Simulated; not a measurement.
# GaLi− (doublet): one geometry, many settings at distance Ga1–Li2 = 2.274 Å

Aim: run GaLi− (doublet) at one geometry under a spread of methods and options, and see what each costs and gives.

Program: an electronic-structure code, Gaussian basis. Level of theory: the settings change from run to run. These are calculated values, not measurements.

30 further runs of the same task are left out: 12 for a known fault of the program, 14 that didn't finish, 4 set aside as unsound or not needed.

### 1 What is computed

The geometry derives from a PBE0/def2-TZVPD stationary point (not a proven minimum). One bond is set to the value named and the two fragments are kept rigid. No spin-orbit coupling is included. The filled d shell of Ga may be among the frozen orbitals whatever the setting's name suggests; the logs give the count.

2 atoms, charge -1, spin multiplicity 2.

Atoms are counted from 1 here; the program's logs count them from 0.

Bond lengths: Ga1–Li2 2.274 Å.

### 2 HF/def2-mTZVP

in.yaml reads:

```yaml
crystal:
  periodic: [false, false, false]
  atoms:
    - {symbol: Ga, position_ang: [0.000000, 0.000000, 0.000000]}
    - {symbol: Li, position_ang: [0.000000, 0.000000, 2.274000]}
basis:
  gaussian: {orbitals: def2-mTZVP}
total_charge: -1
magnetization: {spin_polarized: true, initial_magnetization: 1}
hamiltonian: {xc: hf}
output: {forces: true, orbitals: {seedname: orbitals}}
```

On the command line:

```sh
$ dft run in.yaml --threads 1 --pin off --events-out ev --progress --plain --max-ram 2393MiB
```

What it wrote:

```text
Functional definition: HF
  name "HF"
  cite "Fock, Z. Phys. 61, 126 (1930) doi:10.1007/BF01340294"
  parent pbe
  exchange = exact_x
  correlation = 0
430 factors; integrals over basis functions are off by at most 1.3e-4 eV
mean field evaluation 1: about -52533.8143 eV, gradient 9.2e0 eV
mean field evaluation 2: about -52533.8390 eV, gradient 9.2e0 eV
mean field evaluation 4: about -52535.0812 eV, gradient 1.7e0 eV
mean field evaluation 8: about -52535.0824 eV, gradient 9.1e-1 eV
mean field evaluation 16: about -52535.7472 eV, gradient 8.3e-6 eV
mean field evaluation 32: about -52535.4213 eV, gradient 1.6e0 eV
mean field evaluation 64: about -52535.7345 eV, gradient 1.3e-1 eV
mean field evaluation 96: about -52529.0035 eV, gradient 1.5e1 eV
mean field evaluation 128: about -52535.4431 eV, gradient 2.2e0 eV
mean field evaluation 160: about -52535.2342 eV, gradient 6.3e0 eV
mean field evaluation 192: about -52535.7222 eV, gradient 6.0e-1 eV
mean field evaluation 224: about -52534.6358 eV, gradient 5.1e-1 eV
mean field evaluation 256: about -52535.0409 eV, gradient 6.5e-2 eV
mean field -52535.74721909 eV, -1930.6531002930 hartree, gradient 8.3e-6 eV, S^2 1.641774; 9 other end points of the search recorded, 0 dependent functions left out
the calculation of the forces begins
reference -52535.74721909 eV, -1930.6531002930 hartree; 18, 17 occupied and 26, 27 virtual orbitals, 430 factors
Total energy: -52535.74721909 eV, -1930.6531002930 hartree
Atom 0 at     0.000000     0.000000     0.000000 Å, force    -0.000000     0.000000    -2.082429 eV/Å
Atom 1 at     0.000000     0.000000     2.274000 Å, force     0.000000    -0.000000     2.082429 eV/Å
Dipole moment:    -0.000000    -0.000000    -0.987633 e Å
```

It took 2.4 s on 1 thread of Arm Neoverse V2, shared host.

From the report: ⟨S²⟩ of the determinant 1.642 (pure doublet: 0.75). The determinant is far from a pure spin state, so its energy mixes those of several spin states (harmless only where they are near-degenerate, as at dissociation).

### 3 HF/STO-3G

Changes to in.yaml since step 2:

```diff
@@ -6,3 +6,3 @@
 basis:
-  gaussian: {orbitals: def2-mTZVP}
+  gaussian: {orbitals: STO-3G, point_charges: [{charge: -0.50, position_ang: [4.623, 0.842, -0.802]}]}
 total_charge: -1
@@ -10,2 +10,3 @@
 hamiltonian: {xc: hf}
+accuracy: high
 output: {forces: true, orbitals: {seedname: orbitals}}
```

Launched as before.

What it wrote:

```text
Functional definition: HF
  name "HF"
  cite "Fock, Z. Phys. 61, 126 (1930) doi:10.1007/BF01340294"
  parent pbe
  exchange = exact_x
  correlation = 0
295 factors; integrals over basis functions are off by at most 4.8e-9 eV
mean field evaluation 1: about -51818.3013 eV, gradient 1.5e2 eV
mean field evaluation 2: about -51818.8102 eV, gradient 1.5e2 eV
mean field evaluation 4: about -51759.2618 eV, gradient 1.6e2 eV
mean field evaluation 8: about -51898.9802 eV, gradient 2.8e1 eV
mean field evaluation 16: about -51924.2659 eV, gradient 2.9e-1 eV
mean field evaluation 32: about -51924.3451 eV, gradient 9.2e-4 eV
mean field evaluation 64: about -51924.9999 eV, gradient 1.9e-2 eV
mean field evaluation 96: about -51924.0155 eV, gradient 4.9e-1 eV
mean field evaluation 128: about -51925.1386 eV, gradient 2.3e-4 eV
mean field evaluation 160: about -51925.0878 eV, gradient 6.6e-2 eV
mean field evaluation 192: about -51925.0840 eV, gradient 1.6e-2 eV
mean field evaluation 224: about -51924.0757 eV, gradient 1.8e0 eV
mean field evaluation 256: about -51924.2212 eV, gradient 3.8e-1 eV
mean field evaluation 288: about -51918.6889 eV, gradient 4.7e0 eV
mean field evaluation 320: about -51915.5766 eV, gradient 1.5e1 eV
mean field evaluation 352: about -51917.4917 eV, gradient 5.2e0 eV
mean field evaluation 384: about -51918.9673 eV, gradient 6.3e0 eV
mean field evaluation 416: about -51916.6282 eV, gradient 1.5e1 eV
mean field evaluation 448: about -51924.3389 eV, gradient 1.2e-3 eV
mean field evaluation 480: about -51924.3362 eV, gradient 7.1e-2 eV
mean field evaluation 512: about -51920.6412 eV, gradient 1.2e1 eV
mean field evaluation 544: about -51924.2482 eV, gradient 8.9e-3 eV
mean field evaluation 576: about -51924.2375 eV, gradient 7.8e-2 eV
mean field evaluation 608: about -51908.2720 eV, gradient 3.7e1 eV
mean field evaluation 640: about -51923.9525 eV, gradient 3.2e-1 eV
mean field -51925.13860742 eV, -1908.2136476998 hartree, gradient 2.5e-8 eV, S^2 2.648249; 11 other end points of the search recorded, 0 dependent functions left out
the calculation of the forces begins
reference -51925.13860742 eV, -1908.2136476998 hartree; 18, 17 occupied and 5, 6 virtual orbitals, 295 factors
Total energy: -51925.13860742 eV, -1908.2136476998 hartree
Atom 0 at     0.000000     0.000000     0.000000 Å, force    -0.127370    -0.023198    -1.385461 eV/Å
Atom 1 at     0.000000     0.000000     2.274000 Å, force    -0.089938    -0.016381     1.467399 eV/Å
Dipole moment:     0.123092     0.022419    -1.364394 e Å
```

It took 3.1 s on 1 thread of Arm Neoverse V2, shared host.

From the report: ⟨S²⟩ of the determinant 2.648 (pure doublet: 0.75). The determinant is far from a pure spin state, so its energy mixes those of several spin states (harmless only where they are near-degenerate, as at dissociation).

### 4 CCSD/6-31G

in.yaml reads:

```yaml
crystal:
  periodic: [false, false, false]
  atoms:
    - {symbol: Ga, position_ang: [0.000000, 0.000000, 0.000000]}
    - {symbol: Li, position_ang: [0.000000, 0.000000, 2.274000]}
basis:
  gaussian: {orbitals: 6-31G, fitting: {mean_field: def2-universal-jkfit}, point_charges: [{charge: -0.50, position_ang: [3.576, -0.229, -0.063]}]}
total_charge: -1
magnetization: {spin_polarized: false, initial_magnetization: 1}
hamiltonian: {xc: {name: B3LYP}}
correlation: {method: ccsd, electrons: valence}
```

Same command.

What it wrote:

```text
Functional definition: B3LYP
  name "B3LYP"
  cite "Stephens, Devlin, Chabalowski & Frisch, J. Phys. Chem. 98, 11623 (1994) doi:10.1021/j100096a001"
  cite "Becke, Phys. Rev. A 38, 3098 (1988) doi:10.1103/PhysRevA.38.3098"
  cite "Lee, Yang & Parr, Phys. Rev. B 37, 785 (1988) doi:10.1103/PhysRevB.37.785"
  cite "Vosko, Wilk & Nusair, Can. J. Phys. 58, 1200 (1980) doi:10.1139/p80-159"
  parameter a0 = 0.2
  parameter ax = 0.72
  parameter ac = 0.81
  exchange = (1 - a0 - ax)*slater_x + ax*b88_x + a0*exact_x
  correlation = (1 - ac)*vwn_rpa_c + ac*lyp_c
317 factors; integrals over basis functions are off by at most 2.2e-2 eV
mean field evaluation 1: about -52568.0307 eV, gradient 2.3e1 eV
mean field evaluation 2: about -52568.0302 eV, gradient 2.3e1 eV
mean field evaluation 4: about -52570.7939 eV, gradient 8.1e0 eV
mean field evaluation 8: about -52571.8829 eV, gradient 9.4e-2 eV
mean field evaluation 16: about -52571.8830 eV, gradient 4.3e-5 eV
mean field evaluation 32: about -52571.8392 eV, gradient 4.0e-1 eV
mean field evaluation 64: about -52567.9124 eV, gradient 1.9e1 eV
mean field evaluation 96: about -52568.9151 eV, gradient 2.9e0 eV
mean field -52571.88296125 eV, -1931.9810643237 hartree, gradient 5.3e-6 eV, S^2 0.750000; 11 other end points of the search recorded, 0 dependent functions left out
mean field evaluation 128: about -52525.6257 eV, gradient 1.7e-4 eV
unrestricted determinant -52525.62568913 eV, -1930.2811409276 hartree, S^2 1.6697
9 core orbitals not correlated: weight in the atoms' cores, before any rotation towards them, 1.000 or more for the frozen orbitals, at most 0.000 for the correlated occupied ones
reference -52524.49286966 eV, -1930.2395105799 hartree; 9, 8 occupied and 20, 21 virtual orbitals, 317 factors
second order -6.07989422 eV of doubles, -0.18462005 eV of singles
cycle   1  -5.91968609 eV  change    3.3e-1 eV  update   1.1e-1
cycle   2  -6.29555391 eV  change   -3.8e-1 eV  update   5.9e-2
cycle   3  -6.29207388 eV  change    3.5e-3 eV  update   3.2e-2
cycle   4  -6.29496198 eV  change   -2.9e-3 eV  update   1.8e-2
cycle   5  -6.31780529 eV  change   -2.3e-2 eV  update   1.2e-2
cycle   6  -6.31621906 eV  change    1.6e-3 eV  update   9.0e-3
cycle   7  -6.31756759 eV  change   -1.3e-3 eV  update   5.7e-3
cycle   8  -6.32343274 eV  change   -5.9e-3 eV  update   3.1e-3
cycle   9  -6.32329123 eV  change    1.4e-4 eV  update   1.9e-3
cycle  10  -6.32265448 eV  change    6.4e-4 eV  update   1.3e-3
cycle  11  -6.32368733 eV  change   -1.0e-3 eV  update   1.1e-3
cycle  12  -6.32310968 eV  change    5.8e-4 eV  update   9.3e-4
cycle  13  -6.32386185 eV  change   -7.5e-4 eV  update   6.8e-4
cycle  14  -6.32376647 eV  change    9.5e-5 eV  update   4.4e-4
cycle  15  -6.32353411 eV  change    2.3e-4 eV  update   2.8e-4
cycle  16  -6.32375013 eV  change   -2.2e-4 eV  update   2.0e-4
cycle  17  -6.32378164 eV  change   -3.2e-5 eV  update   1.4e-4
cycle  18  -6.32379072 eV  change   -9.1e-6 eV  update   9.1e-5
cycle  19  -6.32374555 eV  change    4.5e-5 eV  update   6.3e-5
cycle  20  -6.32369794 eV  change    4.8e-5 eV  update   4.1e-5
cycle  21  -6.32371810 eV  change   -2.0e-5 eV  update   3.1e-5
cycle  22  -6.32373377 eV  change   -1.6e-5 eV  update   2.3e-5
cycle  23  -6.32373549 eV  change   -1.7e-6 eV  update   1.8e-5
Total energy: -52530.81660515 eV, -1930.4719035727 hartree
```

It took 6.5 s on 1 thread of Arm Neoverse V2, shared host.

From the report: correlation -6.3237 eV; T1 0.040; largest double amplitude 0.33. The orbitals are Kohn-Sham ones, so correlation energy and T1 don't compare with those on Hartree-Fock orbitals.

### 5 MRCISD+Q(1,8)/6-31G

in.yaml reads:

```yaml
crystal:
  periodic: [false, false, false]
  atoms:
    - {symbol: Ga, position_ang: [0.000000, 0.000000, 0.000000]}
    - {symbol: Li, position_ang: [0.000000, 0.000000, 2.274000]}
basis:
  gaussian: {orbitals: 6-31G}
total_charge: -1
magnetization: {spin_polarized: false, initial_magnetization: 1}
correlation: {method: fic_mrcisd_q, electrons: outside_noble_gas, active_space: {window: {electrons: 1, orbitals: 8}}}
```

The command is unchanged.

What it wrote:

```text
Functional definition: HF
  name "HF"
  cite "Fock, Z. Phys. 61, 126 (1930) doi:10.1007/BF01340294"
  parent pbe
  exchange = exact_x
  correlation = 0
376 factors; integrals over basis functions are off by at most 1.9e-4 eV
mean field evaluation 1: about -52523.9939 eV, gradient 1.2e1 eV
mean field evaluation 2: about -52524.1149 eV, gradient 1.2e1 eV
mean field evaluation 4: about -52526.0850 eV, gradient 2.2e0 eV
mean field evaluation 8: about -52526.1715 eV, gradient 1.9e-1 eV
mean field evaluation 16: about -52521.0786 eV, gradient 1.2e1 eV
mean field evaluation 32: about -52526.1726 eV, gradient 2.7e-6 eV
mean field evaluation 64: about -52522.4314 eV, gradient 1.1e1 eV
mean field evaluation 96: about -52526.0461 eV, gradient 5.4e-1 eV
mean field evaluation 128: about -52525.7734 eV, gradient 1.7e0 eV
mean field evaluation 160: about -52525.8916 eV, gradient 7.1e-1 eV
mean field evaluation 192: about -52525.6525 eV, gradient 8.2e-1 eV
mean field evaluation 224: about -52525.9366 eV, gradient 3.3e-1 eV
mean field evaluation 256: about -52526.1682 eV, gradient 4.6e-1 eV
mean field evaluation 288: about -52525.7751 eV, gradient 9.3e-1 eV
mean field -52526.17264287 eV, -1930.3012411071 hartree, gradient 7.2e-6 eV, S^2 0.750000; 14 other end points of the search recorded, 0 dependent functions left out
reference -52526.17264287 eV, -1930.3012411071 hartree; 18, 17 occupied and 20, 21 virtual orbitals, 376 factors
state -52526.17264287 eV, -1930.3012411071 hartree
contracted CI cycle   1: correlation 0.00000000 eV, 0.0000000000 hartree, residual 5.81e0 eV
contracted CI cycle   2: correlation -1.53144577 eV, -0.0562795942 hartree, residual 1.63e0 eV
contracted CI cycle   3: correlation -1.72668505 eV, -0.0634545053 hartree, residual 8.07e-1 eV
contracted CI cycle   4: correlation -1.77670800 eV, -0.0652928147 hartree, residual 4.19e-1 eV
contracted CI cycle   5: correlation -1.78859844 eV, -0.0657297803 hartree, residual 1.94e-1 eV
contracted CI cycle   6: correlation -1.79066560 eV, -0.0658057470 hartree, residual 8.03e-2 eV
contracted CI cycle   7: correlation -1.79107370 eV, -0.0658207443 hartree, residual 4.00e-2 eV
contracted CI cycle   8: correlation -1.79119361 eV, -0.0658251512 hartree, residual 2.55e-2 eV
contracted CI cycle   9: correlation -1.79124343 eV, -0.0658269819 hartree, residual 1.51e-2 eV
contracted CI cycle  10: correlation -1.79125716 eV, -0.0658274865 hartree, residual 6.53e-3 eV
contracted CI cycle  11: correlation -1.79125980 eV, -0.0658275833 hartree, residual 2.80e-3 eV
contracted CI cycle  12: correlation -1.79126023 eV, -0.0658275993 hartree, residual 1.25e-3 eV
contracted CI cycle  13: correlation -1.79126031 eV, -0.0658276022 hartree, residual 5.56e-4 eV
state -52526.17264287 eV, -1930.3012411071 hartree; corrected -52528.33005635 eV, -1930.3805245899 hartree
WARN: 7 active orbitals are nearly empty or full. The corrections depend on them more than the energy does, and are more stable in an active space without them
Total energy: -52528.33005635 eV, -1930.3805245899 hartree
```

It took 6 s on 1 thread of Arm Neoverse V2, shared host.

From the report: 3 determinants; active occupations 1.00, 0.00, 0.00, 0.00, 0.00, 0.00, 0.00, 0.00. The report marks this result as in doubt.

### 6 NEVPT4(SD)(3,6)/cc-pVDZ

in.yaml reads:

```yaml
crystal:
  periodic: [false, false, false]
  atoms:
    - {symbol: Ga, position_ang: [0.000000, 0.000000, 0.000000]}
    - {symbol: Li, position_ang: [0.000000, 0.000000, 2.274000]}
basis:
  gaussian: {orbitals: cc-pVDZ, point_charges: [{charge: -0.50, position_ang: [2.655, 0.402, -0.722]}]}
total_charge: -1
magnetization: {spin_polarized: false, initial_magnetization: 1}
correlation: {method: fic_nevpt4_sd, electrons: outside_noble_gas, active_space: {window: {electrons: 3, orbitals: 6}}}
```

Same command.

What it wrote:

```text
Functional definition: HF
  name "HF"
  cite "Fock, Z. Phys. 61, 126 (1930) doi:10.1007/BF01340294"
  parent pbe
  exchange = exact_x
  correlation = 0
454 factors; integrals over basis functions are off by at most 7.4e-4 eV
mean field evaluation 1: about -52528.5654 eV, gradient 1.5e1 eV
mean field evaluation 2: about -52528.9897 eV, gradient 1.4e1 eV
mean field evaluation 4: about -52532.7107 eV, gradient 2.6e0 eV
mean field evaluation 8: about -52532.9779 eV, gradient 5.4e-1 eV
mean field evaluation 16: about -52532.9960 eV, gradient 1.4e-5 eV
mean field evaluation 32: about -52532.8466 eV, gradient 1.5e0 eV
mean field evaluation 64: about -52532.9602 eV, gradient 4.5e-1 eV
mean field evaluation 96: about -52532.8914 eV, gradient 1.1e-6 eV
mean field evaluation 128: about -52532.8912 eV, gradient 2.6e-3 eV
mean field evaluation 160: about -52532.9155 eV, gradient 9.9e-2 eV
mean field evaluation 192: about -52529.4680 eV, gradient 1.2e1 eV
mean field evaluation 224: about -52532.4171 eV, gradient 1.7e0 eV
mean field evaluation 256: about -52532.8641 eV, gradient 7.5e-1 eV
mean field evaluation 288: about -52532.9960 eV, gradient 2.3e-3 eV
mean field -52532.99598071 eV, -1930.5519941476 hartree, gradient 2.8e-6 eV, S^2 0.750000; 15 other end points of the search recorded, 0 dependent functions left out
reference -52532.99598071 eV, -1930.5519941476 hartree; 18, 17 occupied and 23, 24 virtual orbitals, 454 factors
state -52534.11479392 eV, -1930.5931097746 hartree
state -52534.11479392 eV, -1930.5931097746 hartree; corrected -52535.72312367 eV, -1930.6522148029 hartree
Total energy: -52535.72312367 eV, -1930.6522148029 hartree
```

Run time: 6 s. Hardware: 1 thread of Arm Neoverse V2, shared host.

From the report: 90 determinants; active occupations 1.57, 0.99, 0.40, 0.03, 0.02, 0.00.

### 7 HF/6-31G*

in.yaml reads:

```yaml
crystal:
  periodic: [false, false, false]
  atoms:
    - {symbol: Ga, position_ang: [0.000000, 0.000000, 0.000000]}
    - {symbol: Li, position_ang: [0.000000, 0.000000, 2.274000]}
basis:
  gaussian: {orbitals: "6-31G*"}
total_charge: -1
magnetization: {spin_polarized: true, initial_magnetization: 1}
hamiltonian: {xc: hf}
scf: {lower_state_search: light}
output: {orbitals: {seedname: orbitals}}
```

Same command.

What it wrote:

```text
Functional definition: HF
  name "HF"
  cite "Fock, Z. Phys. 61, 126 (1930) doi:10.1007/BF01340294"
  parent pbe
  exchange = exact_x
  correlation = 0
452 factors; integrals over basis functions are off by at most 8.7e-4 eV
mean field evaluation 1: about -52525.6311 eV, gradient 9.8e0 eV
mean field evaluation 2: about -52525.7201 eV, gradient 9.6e0 eV
mean field evaluation 4: about -52527.5250 eV, gradient 1.8e0 eV
mean field evaluation 8: about -52527.5220 eV, gradient 3.9e-1 eV
mean field evaluation 16: about -52528.3584 eV, gradient 3.5e-3 eV
mean field evaluation 32: about -52528.2147 eV, gradient 7.5e-1 eV
mean field evaluation 64: about -52528.1388 eV, gradient 2.2e-6 eV
mean field evaluation 96: about -52528.3557 eV, gradient 6.5e-2 eV
mean field evaluation 128: about -52528.3562 eV, gradient 4.0e-2 eV
mean field evaluation 160: about -52528.0424 eV, gradient 1.8e-1 eV
mean field evaluation 192: about -52527.5121 eV, gradient 4.6e-1 eV
mean field evaluation 224: about -52527.8437 eV, gradient 1.6e0 eV
mean field evaluation 256: about -52527.2379 eV, gradient 8.5e0 eV
mean field evaluation 288: about -52525.4068 eV, gradient 7.5e0 eV
mean field evaluation 320: about -52528.0446 eV, gradient 3.1e-3 eV
mean field evaluation 352: about -52527.5424 eV, gradient 1.2e-4 eV
mean field evaluation 384: about -52520.5025 eV, gradient 8.1e0 eV
mean field -52528.35838889 eV, -1930.3815657917 hartree, gradient 8.4e-6 eV, S^2 1.662596; 8 other end points of the search recorded, 0 dependent functions left out
reference -52528.35838889 eV, -1930.3815657917 hartree; 18, 17 occupied and 32, 33 virtual orbitals, 452 factors
Total energy: -52528.35838889 eV, -1930.3815657917 hartree
```

Run time: 3.4 s. Hardware: 1 thread of Arm Neoverse V2, shared host.

From the report: ⟨S²⟩ of the determinant 1.663 (pure doublet: 0.75). The determinant is far from a pure spin state, so its energy mixes those of several spin states (harmless only where they are near-degenerate, as at dissociation).

(Continued in part 2 of 2.)
